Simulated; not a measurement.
# ZnSi3N: what a guessed cell relaxes into, part 3 of 4

The task: take a trial cell of ZnSi3N to zero force and stress.

DFT PBE, scalar-relativistic, plane waves, PAW.

### 6 Full relaxation

The end of the coarse run is made exact in the group found at a tolerance of 0.06 Å and reduced to its primitive cell.

Input file input.yaml:

```yaml
crystal:
  lattice:
    - [4.0094737727, 0.0, 0.0]
    - [0.0, 4.0094737727, 0.0]
    - [0.0, 0.0, 5.5468569792]
  atoms:
    - { symbol: Zn, position: [0.0, 0.0, 0.0933884532] }
    - { symbol: Si, position: [0.0, 0.0, 0.5278471122] }
    - { symbol: Si, position: [0.5, 0.0, 0.7657601378] }
    - { symbol: Si, position: [0.0, 0.5, 0.7657601378] }
    - { symbol: "N", position: [0.5, 0.5, 0.7912450789] }
basis:
  ecutwfc: 420
kpoints:
  mp_grid: { grid: [10, 10, 8] }
hamiltonian:
  xc: pbe
scf:
  occupations: { method: gaussian, width: 0.1 }
output:
  forces: true
  stress: true
  eigenvalues: true
  write_density: true
  write_potential: true
  elf: true
  volumetric_format: npy
relax:
  adjacent_minimum: "off"
  f_tol: 0.01
  max_steps: 80
  cell: { stress_tol: 0.05 }
```

Command:

```bash
$ dft run input.yaml --threads 1 --pin off --max-ram 2560MiB --backend cpu --events-out ev --progress --plain --runs-dir out
```

What it wrote:

```text
Warning: RAYON_NUM_THREADS=1 ignored (pool sized by the plan → 1); use --threads N
[... 10 set-up lines as earlier in the session ...]
Crystal: 5 atoms, lattice volume = 89.171 Å³
Basis set: ecut = 420 eV, 1755 PW (Γ), exchange–correlation on 54×54×80 points (8 copies of the dense FFT grid, shifted against one another)
Bands: 20, of which v1, the nominal top of the filled ones, is band 15 counted from 1 (14 counted from 0)
[... 1 set-up line as earlier in the session ...]
Space group: P4mm (ITA 99), of the structure as read, at distance tolerance 4.5e-5 Å
k-points: 105 of 800 (time reversal used)
[... 10 set-up lines as earlier in the session ...]
SCF iter   1: F=—  HF=-5607.925880 eV  |F-HF|=—  |Δ(HF+E_count)|=         —  Δρ=6.56e-3  dr2=3.01e-2  ethr=1.77e-3  ⟨swp⟩=7.0  Hψ=12666  notcnv=0
preconditioner: auto → LDOS  [metal: Δε(μ)=0.003 eV  Ē_g=9.375 eV  σ=0.100 eV  W_gap=0.02  n_scr=18 (ndim 8)  ℏωp=21.2 eV  f_vac=0.060  D(μ)=2.52/eV (n_scr^D=18)  β→1.0]
SCF iter   2: F=—  HF=-5607.926485 eV  |F-HF|=—  |Δ(HF+E_count)|=   6.05e-4  Δρ=3.20e-3  dr2=1.56e-2  ethr=1.04e-4  ⟨swp⟩=2.1  Hψ=4846  notcnv=0  defer=84
SCF iter   3: F=—  HF=-5607.922215 eV  |F-HF|=—  |Δ(HF+E_count)|=   4.27e-3  Δρ=1.11e-3  dr2=8.51e-4  ethr=5.40e-5  ⟨swp⟩=2.0  Hψ=3383  notcnv=0  defer=84
SCF iter   4: F=—  HF=-5607.922064 eV  |F-HF|=—  |Δ(HF+E_count)|=   1.51e-4  Δρ=6.46e-4  dr2=2.33e-4  ethr=2.93e-6  ⟨swp⟩=2.0  Hψ=3305  notcnv=0  defer=82
SCF iter   5: F=—  HF=-5607.921992 eV  |F-HF|=—  |Δ(HF+E_count)|=   7.18e-5  Δρ=1.42e-4  dr2=1.54e-5  ethr=8.02e-7  ⟨swp⟩=2.0  Hψ=3048  notcnv=0  defer=61
SCF iter   6: F=—  HF=-5607.921964 eV  |F-HF|=—  |Δ(HF+E_count)|=   2.83e-5  Δρ=3.63e-5  dr2=1.00e-6  ethr=5.31e-8  ⟨swp⟩=2.0  Hψ=3383  notcnv=0  defer=52
SCF iter   7: F=-5607.921965 eV  HF=-5607.921965 eV  |F-HF|=3.66e-8  |Δ(HF+E_count)|=   8.81e-7  Δρ=6.69e-6  dr2=4.25e-8  ethr=3.45e-10  ⟨swp⟩=12.6  Hψ=18276  notcnv=0
SCF 1 converged in 7 iterations: F = -5607.921965 eV  dr2 = 4.25e-8
relax step   1: F+E_penalty+E_count = -5607.92196505 eV  Δ(F+E_penalty+E_count) = +0.000e0 eV  max|allowed force component| = 4.503e-1 eV/Å  Δτ_max = 0.0000 Å  P = -0.884 GPa  Ω = 89.171 Å³  (7 SCF iters, dr2 threshold 1.00e-7 eV, accepted)
Crystal: 5 atoms, lattice volume = 88.831 Å³
Basis set: ecut = 420 eV, 1739 PW (Γ), exchange–correlation on 54×54×80 points (8 copies of the dense FFT grid, shifted against one another)
[... 2 set-up lines as earlier in the session ...]
iter 1 solved again at ethr=1.07e-5 eV; its pass at ethr=3.10e-3 eV (dr2=3.12e-3 eV) is discarded
SCF iter   1: F=—  HF=-5607.950337 eV  |F-HF|=—  |Δ(HF+E_count)|=         —  Δρ=1.81e-3  dr2=3.18e-3  ethr=1.07e-5  ⟨swp⟩=2.0  Hψ=13205  notcnv=0
preconditioner: auto → LDOS  [metal: Δε(μ)=0.015 eV  Ē_g=9.401 eV  σ=0.100 eV  W_gap=0.08  n_scr=20 (ndim 8)  ℏωp=21.2 eV  f_vac=0.061  D(μ)=2.23/eV (n_scr^D=14)  β→1.0]
SCF iter   2: F=—  HF=-5607.949835 eV  |F-HF|=—  |Δ(HF+E_count)|=   5.02e-4  Δρ=7.97e-4  dr2=9.02e-4  ethr=1.07e-5  ⟨swp⟩=2.0  Hψ=3605  notcnv=0
SCF iter   3: F=—  HF=-5607.949635 eV  |F-HF|=—  |Δ(HF+E_count)|=   2.00e-4  Δρ=2.12e-4  dr2=8.04e-5  ethr=3.11e-6  ⟨swp⟩=2.1  Hψ=3420  notcnv=0
SCF iter   4: F=—  HF=-5607.949552 eV  |F-HF|=—  |Δ(HF+E_count)|=   8.26e-5  Δρ=7.06e-5  dr2=5.54e-6  ethr=2.77e-7  ⟨swp⟩=2.8  Hψ=3622  notcnv=0
SCF iter   5: F=—  HF=-5607.949553 eV  |F-HF|=—  |Δ(HF+E_count)|=   2.83e-7  Δρ=6.92e-5  dr2=2.33e-6  ethr=1.91e-8  ⟨swp⟩=2.0  Hψ=3408  notcnv=0
SCF iter   6: F=-5607.949552 eV  HF=-5607.949552 eV  |F-HF|=5.96e-9  |Δ(HF+E_count)|=   1.01e-6  Δρ=8.74e-6  dr2=5.86e-8  ethr=1.72e-9  ⟨swp⟩=9.7  Hψ=17921  notcnv=0
the search or the solves at the SCF's close seem to have found levels that the self-consistency loop had missed (the run counts 1). By its estimate they hold under 1e-12 electrons; where the run keeps them, the occupations were computed again with them
SCF 2 converged in 6 iterations: F = -5607.949552 eV  dr2 = 5.86e-8
relax step   2: F+E_penalty+E_count = -5607.94955175 eV  Δ(F+E_penalty+E_count) = -2.759e-2 eV  max|allowed force component| = 2.037e-1 eV/Å  Δτ_max = 0.0201 Å  P = -0.792 GPa  Ω = 88.831 Å³  energy of the carried Pulay correction = +2.782e-4 eV  (6 SCF iters, dr2 threshold 5.00e-7 eV, accepted)
Crystal: 5 atoms, lattice volume = 87.319 Å³
Basis set: ecut = 420 eV, 1723 PW (Γ), exchange–correlation on 54×54×80 points (8 copies of the dense FFT grid, shifted against one another)
iter 1 solved again at ethr=4.74e-5 eV; its pass at ethr=3.10e-3 eV (dr2=1.38e-2 eV) is discarded
SCF iter   1: F=—  HF=-5607.969719 eV  |F-HF|=—  |Δ(HF+E_count)|=         —  Δρ=3.77e-3  dr2=1.39e-2  ethr=4.74e-5  ⟨swp⟩=1.0  Hψ=14220  notcnv=0
preconditioner: auto → LDOS  [metal: Δε(μ)=0.009 eV  Ē_g=9.498 eV  σ=0.100 eV  W_gap=0.05  n_scr=20 (ndim 8)  ℏωp=21.4 eV  f_vac=0.058  D(μ)=2.37/eV (n_scr^D=14)  β→1.0]
SCF iter   2: F=—  HF=-5607.967067 eV  |F-HF|=—  |Δ(HF+E_count)|=   2.65e-3  Δρ=1.41e-3  dr2=2.11e-3  ethr=4.74e-5  ⟨swp⟩=2.0  Hψ=3607  notcnv=0
SCF iter   3: F=—  HF=-5607.966899 eV  |F-HF|=—  |Δ(HF+E_count)|=   1.68e-4  Δρ=8.04e-4  dr2=6.33e-4  ethr=7.28e-6  ⟨swp⟩=2.0  Hψ=3444  notcnv=0
SCF iter   4: F=—  HF=-5607.966783 eV  |F-HF|=—  |Δ(HF+E_count)|=   1.16e-4  Δρ=4.29e-4  dr2=1.68e-4  ethr=2.18e-6  ⟨swp⟩=2.4  Hψ=3247  notcnv=0
SCF iter   5: F=—  HF=-5607.966609 eV  |F-HF|=—  |Δ(HF+E_count)|=   1.74e-4  Δρ=1.09e-4  dr2=1.14e-5  ethr=5.81e-7  ⟨swp⟩=2.4  Hψ=3540  notcnv=0
SCF iter   6: F=—  HF=-5607.966609 eV  |F-HF|=—  |Δ(HF+E_count)|=   5.10e-7  Δρ=2.91e-5  dr2=8.56e-7  ethr=3.92e-8  ⟨swp⟩=2.3  Hψ=3284  notcnv=0
SCF iter   7: F=-5607.966609 eV  HF=-5607.966609 eV  |F-HF|=3.47e-8  |Δ(HF+E_count)|=   7.18e-8  Δρ=6.64e-6  dr2=5.64e-8  ethr=1.72e-9  ⟨swp⟩=11.6  Hψ=17713  notcnv=0
SCF 3 converged in 7 iterations: F = -5607.966609 eV  dr2 = 5.64e-8
relax step   3: F+E_penalty+E_count = -5607.96660905 eV  Δ(F+E_penalty+E_count) = -1.706e-2 eV  max|allowed force component| = 8.931e-2 eV/Å  Δτ_max = 0.0223 Å  P = +0.329 GPa  Ω = 87.319 Å³  energy of the carried Pulay correction = +1.528e-3 eV  (7 SCF iters, dr2 threshold 5.00e-7 eV, accepted)
Crystal: 5 atoms, lattice volume = 87.687 Å³
iter 1 solved again at ethr=2.40e-6 eV; its pass at ethr=3.10e-3 eV (dr2=6.96e-4 eV) is discarded
SCF iter   1: F=—  HF=-5607.967072 eV  |F-HF|=—  |Δ(HF+E_count)|=         —  Δρ=5.51e-4  dr2=7.21e-4  ethr=2.40e-6  ⟨swp⟩=2.0  Hψ=12295  notcnv=0
preconditioner: auto → LDOS  [metal: Δε(μ)=0.009 eV  Ē_g=9.466 eV  σ=0.100 eV  W_gap=0.05  n_scr=20 (ndim 8)  ℏωp=21.4 eV  f_vac=0.060  D(μ)=2.38/eV (n_scr^D=16)  β→1.0]
SCF iter   2: F=—  HF=-5607.966971 eV  |F-HF|=—  |Δ(HF+E_count)|=   1.01e-4  Δρ=4.32e-4  dr2=3.41e-4  ethr=2.40e-6  ⟨swp⟩=2.1  Hψ=3490  notcnv=0
SCF iter   3: F=—  HF=-5607.966766 eV  |F-HF|=—  |Δ(HF+E_count)|=   2.06e-4  Δρ=7.92e-5  dr2=1.46e-5  ethr=1.18e-6  ⟨swp⟩=2.3  Hψ=3159  notcnv=0
SCF iter   4: F=—  HF=-5607.966764 eV  |F-HF|=—  |Δ(HF+E_count)|=   1.82e-6  Δρ=4.88e-5  dr2=1.64e-6  ethr=5.05e-8  ⟨swp⟩=2.0  Hψ=3429  notcnv=0
SCF iter   5: F=—  HF=-5607.966763 eV  |F-HF|=—  |Δ(HF+E_count)|=   4.27e-7  Δρ=2.82e-5  dr2=6.25e-7  ethr=1.72e-9  ⟨swp⟩=12.2  Hψ=20934  notcnv=0
SCF iter   6: F=-5607.966763 eV  HF=-5607.966763 eV  |F-HF|=1.20e-7  |Δ(HF+E_count)|=   1.40e-7  Δρ=1.06e-5  dr2=1.09e-7  ethr=1.72e-9  ⟨swp⟩=9.8  Hψ=15431  notcnv=0
SCF 4 converged in 6 iterations: F = -5607.966763 eV  dr2 = 1.09e-7
relax step   4: F+E_penalty+E_count = -5607.96676300 eV  Δ(F+E_penalty+E_count) = -1.540e-4 eV  max|allowed force component| = 5.559e-2 eV/Å  Δτ_max = 0.0079 Å  P = -0.155 GPa  Ω = 87.687 Å³  energy of the carried Pulay correction = +1.222e-3 eV  (6 SCF iters, dr2 threshold 4.99e-7 eV, accepted)
Crystal: 5 atoms, lattice volume = 87.616 Å³
iter 1 solved again at ethr=6.50e-7 eV; its pass at ethr=3.10e-3 eV (dr2=1.89e-4 eV) is discarded
SCF iter   1: F=—  HF=-5607.967167 eV  |F-HF|=—  |Δ(HF+E_count)|=         —  Δρ=3.51e-4  dr2=1.99e-4  ethr=6.50e-7  ⟨swp⟩=3.0  Hψ=12678  notcnv=0
preconditioner: auto → LDOS  [metal: Δε(μ)=0.007 eV  Ē_g=9.466 eV  σ=0.100 eV  W_gap=0.04  n_scr=20 (ndim 8)  ℏωp=21.4 eV  f_vac=0.059  D(μ)=2.47/eV (n_scr^D=16)  β→1.0]
SCF iter   2: F=—  HF=-5607.967141 eV  |F-HF|=—  |Δ(HF+E_count)|=   2.52e-5  Δρ=2.70e-4  dr2=7.50e-5  ethr=6.50e-7  ⟨swp⟩=2.0  Hψ=3394  notcnv=0
SCF iter   3: F=—  HF=-5607.967003 eV  |F-HF|=—  |Δ(HF+E_count)|=   1.38e-4  Δρ=1.65e-4  dr2=1.49e-5  ethr=2.59e-7  ⟨swp⟩=2.0  Hψ=3385  notcnv=0
SCF iter   4: F=—  HF=-5607.966997 eV  |F-HF|=—  |Δ(HF+E_count)|=   6.22e-6  Δρ=4.19e-5  dr2=2.49e-6  ethr=5.14e-8  ⟨swp⟩=2.2  Hψ=3096  notcnv=0
SCF iter   5: F=—  HF=-5607.966997 eV  |F-HF|=—  |Δ(HF+E_count)|=   3.78e-7  Δρ=1.81e-5  dr2=4.24e-7  ethr=8.58e-9  ⟨swp⟩=2.0  Hψ=3302  notcnv=0
SCF iter   6: F=-5607.966997 eV  HF=-5607.966997 eV  |F-HF|=2.52e-8  |Δ(HF+E_count)|=   2.65e-8  Δρ=4.58e-6  dr2=3.06e-8  ethr=6.66e-10  ⟨swp⟩=9.9  Hψ=15429  notcnv=0
SCF 5 converged in 6 iterations: F = -5607.966997 eV  dr2 = 3.06e-8
relax step   5: F+E_penalty+E_count = -5607.96699651 eV  Δ(F+E_penalty+E_count) = -2.335e-4 eV  max|allowed force component| = 9.726e-3 eV/Å  Δτ_max = 0.0028 Å  P = -0.011 GPa  Ω = 87.616 Å³  energy of the carried Pulay correction = +1.282e-3 eV  (6 SCF iters, dr2 threshold 1.93e-7 eV, accepted)
Initial wavefunctions: pseudopotential atomic-orbital guess (no wavefunctions were taken with the density)
iter 1 solved again at ethr=5.21e-7 eV; its pass at ethr=3.10e-3 eV (dr2=1.51e-4 eV) is discarded
SCF iter   1: F=—  HF=-5607.966253 eV  |F-HF|=—  |Δ(HF+E_count)|=         —  Δρ=1.39e-4  dr2=9.26e-7  ethr=5.21e-7  ⟨swp⟩=3.1  Hψ=18646  notcnv=0
preconditioner: auto → LDOS  [metal: Δε(μ)=0.005 eV  Ē_g=9.466 eV  σ=0.100 eV  W_gap=0.03  n_scr=20 (ndim 8)  ℏωp=21.4 eV  f_vac=0.059  D(μ)=2.46/eV (n_scr^D=16)  β→1.0]
SCF iter   2: F=—  HF=-5607.966472 eV  |F-HF|=—  |Δ(HF+E_count)|=   2.19e-4  Δρ=3.09e-5  dr2=5.11e-7  ethr=3.19e-9  ⟨swp⟩=2.5  Hψ=4002  notcnv=0
SCF iter   3: F=—  HF=-5607.966472 eV  |F-HF|=—  |Δ(HF+E_count)|=   1.20e-7  Δρ=3.55e-5  dr2=6.09e-7  ethr=1.76e-9  ⟨swp⟩=2.2  Hψ=3494  notcnv=0
SCF iter   4: F=—  HF=-5607.966472 eV  |F-HF|=—  |Δ(HF+E_count)|=   1.14e-7  Δρ=9.19e-6  dr2=4.13e-8  ethr=1.76e-9  ⟨swp⟩=2.0  Hψ=2779  notcnv=0
SCF iter   5: F=—  HF=-5607.966472 eV  |F-HF|=—  |Δ(HF+E_count)|=   9.32e-9  Δρ=1.51e-6  dr2=1.49e-9  ethr=1.43e-10  ⟨swp⟩=2.1  Hψ=2957  notcnv=0
SCF iter   6: F=—  HF=-5607.966472 eV  |F-HF|=—  |Δ(HF+E_count)|=  1.96e-10  Δρ=2.84e-7  dr2=1.07e-10  ethr=5.13e-12  ⟨swp⟩=2.1  Hψ=3420  notcnv=0
SCF iter   7: F=-5607.966472 eV  HF=-5607.966472 eV  |F-HF|=3.64e-12  |Δ(HF+E_count)|=  1.82e-12  Δρ=6.26e-8  dr2=7.22e-12  ethr=1.00e-12  ⟨swp⟩=6.9  Hψ=10470  notcnv=0
SCF 6 converged in 7 iterations: F = -5607.966472 eV  dr2 = 7.22e-12
relax step   6: F+E_penalty+E_count = -5607.96647212 eV  Δ(F+E_penalty+E_count) = +5.244e-4 eV  max|allowed force component| = 9.194e-3 eV/Å  Δτ_max = 0.0000 Å  P = -0.022 GPa  Ω = 87.616 Å³  stress off target by 3.53e-2 GPa  SCF on the basis re-selected at this cell (its energy is not comparable with the rows above)  (7 SCF iters)
basis re-selected at this cell: Δ(F+E_penalty+E_count) = +5.244e-4 eV, ΔP = -0.011 GPa vs the last step (what re-selecting the basis moved, of the pressure what is left beyond the Pulay correction that the steps carried, after the strain that the cell walked since its last selection, with what the two solves' SCF thresholds leave and, on support functions, any second-order correction that the steps lacked; it is no measure of the basis error at this ecutwfc). This SCF's stress stands 3.53e-2 GPa from its target on what of the cell is left free (relax.cell.stress_tol is 5.00e-2 GPa) and its largest allowed force component is 9.19e-3 eV/Å (relax.f_tol is 1.00e-2 eV/Å): within both
SCF converged after 7 iterations
Free energy (F): -5607.966472 eV
Harris-Foulkes:  -5607.966472 eV  (|F-HF|=3.64e-12)
Internal energy: -5607.954183 eV  (E = F + TS)
E sigma→0 (E₀):  -5607.960328 eV
Entropy (-TS):   -0.012289 eV (-2.458 meV/atom)
Fermi energy:    6.528151 eV
--- Per-component energies (eV) ---
  E_band       = 6.206768
  E_kinetic    = 384.862563
  E_local      = -2526.742494  (includes V_loc(G=0)·N_el)
  E_nonlocal   = 731.669648
  E_hartree    = 1051.037869
  E_xc         = -363.819264
  E_vxc        = -269.748786  (∫ρ·V_xc dr)
  E_paw        = -3488.359636  (= ΣΔE_a)
  E_vpaw       = -415.909664  (= ΣTr[D̂ρ^β])
  E_aug_tail   = -0.000259  (compensation charges beyond the density's cutoff)
  E_ewald      = -1396.602609
  E_smearing   = -0.012289  (= −TS)
  E_closure    = 0.000000  (closes the sum)
  Σ components = -5607.966472   (vs F -5607.966472, Δ=0.00e0)
--- Forces (eV/Å), atoms counted from 1 ---
  atom   1  Zn    -0.00000000    -0.00000000    -0.00919431
  atom   2  Si    -0.00000000    -0.00000000    -0.00403406
  atom   3  Si    -0.00000000    -0.00000000     0.00273368
  atom   4  Si     0.00000000     0.00000000     0.00273368
  atom   5  N     -0.00000000    -0.00000000     0.00776137
  max |Σ_I F_I| component: 3.65e-7 eV/Å
--- Stress (GPa, compression-positive) ---
       -0.035346       0.000000      -0.000000
        0.000000      -0.035346      -0.000000
       -0.000000      -0.000000       0.005110
  P = ⅓ Tr σ = -0.0219 GPa (-0.219 kbar)
--- Band table (eV; the first three rows and the last of 105) ---
  k-point 0: bands = ["-9.9913", "-3.1332", "-0.7946", "-0.7946", "-0.6401", "-0.5179", "-0.4342", "-0.0660", "-0.0660", "0.3248", "2.1146", "3.2018", "5.7662", "6.0388", "6.0388", "8.6957", "10.2931", "10.2931", "10.4648", "11.9697"]
  k-point 1: bands = ["-9.9894", "-3.1116", "-0.8041", "-0.8041", "-0.6391", "-0.5548", "-0.4342", "-0.0525", "-0.0525", "0.1174", "2.4236", "3.2037", "5.8436", "6.0503", "6.0503", "8.6522", "9.9828", "9.9828", "10.4532", "12.1857"]
  k-point 2: bands = ["-9.9847", "-3.0544", "-0.8256", "-0.8256", "-0.7072", "-0.6367", "-0.4341", "-0.1662", "-0.0208", "-0.0208", "3.0061", "3.2084", "6.0797", "6.0797", "6.1288", "8.5519", "9.4973", "9.4973", "10.1727", "11.1997"]
  k-point 104: bands = ["-8.8914", "-3.1859", "-3.1859", "-2.2851", "-0.8553", "-0.5021", "-0.4373", "-0.4373", "-0.4300", "1.7967", "3.4990", "3.5148", "3.5148", "6.8789", "6.8789", "8.0865", "10.4447", "10.8791", "11.7731", "11.7731"]
--- Relaxed structure (5 steps of the walk, 5 accepted, 1 SCFs on fresh bases) ---
  F+E_penalty+E_count = -5607.96647212 eV   max|allowed force component| = 9.194e-3 eV/Å   (the final SCF, on the basis selected at the relaxed cell)
  cell:  # Å, volume = 87.6158 Å³
    - [3.928538091171897, 8.469349114750491e-33, 1.1540753454310669e-17]
    - [8.037239466038732e-33, 3.928538091171897, 2.817354909600673e-32]
    - [1.5965912853486935e-17, 3.897634859119746e-32, 5.677019985044066]
  atoms:
    - { symbol: Zn, position: [1.1564137194596546e-18, -2.9012826928321426e-33, 0.09769079951495183] }
    - { symbol: Si, position: [-2.321457835433049e-18, 1.613958584092053e-33, 0.5192103108584714] }
    - { symbol: Si, position: [0.5000000000000001, -5.475930910312308e-34, 0.7698721040915061] }
    - { symbol: Si, position: [1.1052420900958294e-18, 0.5000000000000001, 0.7698721040915061] }
    - { symbol: N, position: [0.5000000000000001, 0.5000000000000001, 0.7873556013435644] }
```

Run time: 2.6 min. Hardware: 1 thread of Intel Xeon at 2.70GHz, shared host; peak memory 0.49 GiB.

Relaxation path:

| step | E - E(step 1) (eV/cell) | largest force component (eV/Å) | pressure (GPa) | volume (Å³) |
| --- | --- | --- | --- | --- |
| 1 | 0.0000 | 0.4503 | -0.88 | 89.17 |
| 2 | -0.0276 | 0.2037 | -0.79 | 88.83 |
| 3 | -0.0446 | 0.0893 | 0.33 | 87.32 |
| 4 | -0.0448 | 0.0556 | -0.16 | 87.69 |
| 5 | -0.0450 | 0.0097 | -0.01 | 87.62 |
| 6 | -0.0445 | 0.0092 | -0.02 | 87.62 |

Step 1 is the start. Step 6 repeats the geometry before it on a plane-wave basis chosen anew for that cell, so its energy need not be comparable with the rows above.

|  | before | after | change |
| --- | --- | --- | --- |
| a (Å) | 4.009 | 3.929 | -2.0 % |
| b (Å) | 4.009 | 3.929 | -2.0 % |
| c (Å) | 5.547 | 5.677 | +2.3 % |
| volume (Å³/atom) | 17.83 | 17.52 | -1.7 % |
| shortest distance (Å) | 2.010 | 1.967 | -2.1 % |
| space group (0.01 Å) | P4mm | P4mm | same |

Forces and stress were held to the start's 8 operations: a distortion of lower symmetry was not tested.

Density in a lattice plane of the grid's cell (edges 3.93 and 5.68 Å, at 0.000 of the third edge), which holds Zn and Si.

Values in e/Å³, 12 rows by 8 columns:
```
 0.35  0.28  0.27  0.33  0.36  0.33  0.27  0.28
 0.16  0.20  0.31  0.33  0.19  0.33  0.31  0.20
 0.20  0.26  0.39  0.30  0.07  0.30  0.39  0.26
 0.35  0.41  0.47  0.45  0.32  0.45  0.47  0.41
 0.17  0.39  0.45  0.33  0.28  0.33  0.45  0.39
 0.08  0.28  0.33  0.17  0.12  0.17  0.33  0.28
 0.40  0.39  0.22  0.08  0.05  0.08  0.22  0.39
 0.47  0.34  0.15  0.05  0.03  0.05  0.15  0.34
 0.68  0.42  0.14  0.05  0.03  0.05  0.14  0.42
10.34  2.00  0.24  0.07  0.04  0.07  0.24  2.00
38.67  5.03  0.34  0.11  0.07  0.11  0.34  5.03
 2.77  0.98  0.27  0.19  0.18  0.19  0.27  0.98
```
Columns run along the first of these edges and rows up along the second, over one cell in 8 and 12 even steps from the bottom left corner. Atoms in the plane (fractional): Zn at (0.00, 0.10), Si at (1.00, 0.52), Si at (0.50, 0.77).

ELF in the same plane.

Values, 12 rows by 8 columns:
```
0.23 0.28 0.57 0.81 0.81 0.81 0.57 0.28
0.21 0.31 0.64 0.54 0.42 0.54 0.64 0.31
0.24 0.41 0.73 0.47 0.54 0.47 0.73 0.41
0.33 0.63 0.86 0.79 0.45 0.79 0.86 0.63
0.17 0.53 0.87 0.81 0.66 0.81 0.87 0.53
0.58 0.42 0.76 0.57 0.35 0.57 0.76 0.42
0.78 0.77 0.69 0.31 0.10 0.31 0.69 0.77
0.85 0.81 0.61 0.19 0.04 0.19 0.61 0.81
0.28 0.30 0.33 0.16 0.04 0.16 0.33 0.30
0.01 0.10 0.21 0.18 0.11 0.18 0.21 0.10
0.00 0.05 0.21 0.30 0.36 0.30 0.21 0.05
0.05 0.17 0.27 0.61 0.75 0.61 0.27 0.17
```
Columns run along the first of these edges and rows up along the second, over one cell in 8 and 12 even steps from the bottom left corner. Atoms in the plane (fractional): Zn at (0.00, 0.10), Si at (1.00, 0.52), Si at (0.50, 0.77).

Both are smooth fields of the valence electrons: close to the nuclei they are not physical.

The highest ELF values outside the cores: 0.92 on the Si–Zn line, 0.8 Å from Si; 0.89 on the Si–Si line, 1.0 Å from Si; 0.85 beside Si, off the lines to its neighbours, 0.9 Å from Si.

### 7 Changing settings: ecutrho_ratio 6, dr2_threshold 1.0e-11

Input file input.yaml:

```yaml
crystal:
  lattice:
    - [3.9285380912, 0.0, 0.0]
    - [0.0, 3.9285380912, 0.0]
    - [0.0, 0.0, 5.677019985]
  atoms:
    - { symbol: Zn, position: [0.0, 0.0, 0.0976907995] }
    - { symbol: Si, position: [0.0, 0.0, 0.5192103109] }
    - { symbol: Si, position: [0.5, 0.0, 0.7698721041] }
    - { symbol: Si, position: [0.0, 0.5, 0.7698721041] }
    - { symbol: "N", position: [0.5, 0.5, 0.7873556013] }
basis:
  ecutwfc: 420
  ecutrho_ratio: 6
kpoints:
  mp_grid: { grid: [10, 10, 8] }
hamiltonian:
  xc: pbe
scf:
  occupations: { method: gaussian, width: 0.1 }
  convergence: { dr2_threshold: 1.0e-11 }
output:
  forces: true
  eigenvalues: true
  stress: true
```

Command:

```bash
$ dft run input.yaml --threads 1 --pin off --max-ram 2560MiB --backend cpu --events-out ev --progress --plain --runs-dir out
```

What it wrote, shortened:

```text
Warning: RAYON_NUM_THREADS=1 ignored (pool sized by the plan → 1); use --threads N
[...]
[... 5 set-up lines as earlier in the session ...]
[...]
Crystal: 5 atoms, lattice volume = 87.616 Å³
[...]
--- Stress (GPa, compression-positive) ---
       -0.035327       0.000000       0.000000
        0.000000      -0.035327       0.000000
        0.000000       0.000000       0.005118
  P = ⅓ Tr σ = -0.0218 GPa (-0.218 kbar)
--- Band table (eV; the first three rows and the last of 105) ---
  k-point 0: bands = ["-9.9913", "-3.1332", "-0.7946", "-0.7946", "-0.6401", "-0.5179", "-0.4342", "-0.0660", "-0.0660", "0.3248", "2.1146", "3.2018", "5.7662", "6.0388", "6.0388", "8.6957", "10.2931", "10.2931", "10.4648", "11.9697"]
[...]
```

It took 22 s on 1 thread of Intel Xeon at 2.70GHz, shared host; peak memory 0.48 GiB.

```csv
run,ending,energy change,pressure (GPa),gap (eV),force (eV/Å),cycles,time
step 6,converged,0,0.0,0.00,0.01,-,2.6 min
variant,converged,0.0 meV/atom,0.0,0.00,0.01,11,22 s
```

Changing the numerical grids and convergence setting leaves the energy as it was (0.0 meV/atom).

(Continued in part 4 of 4.)
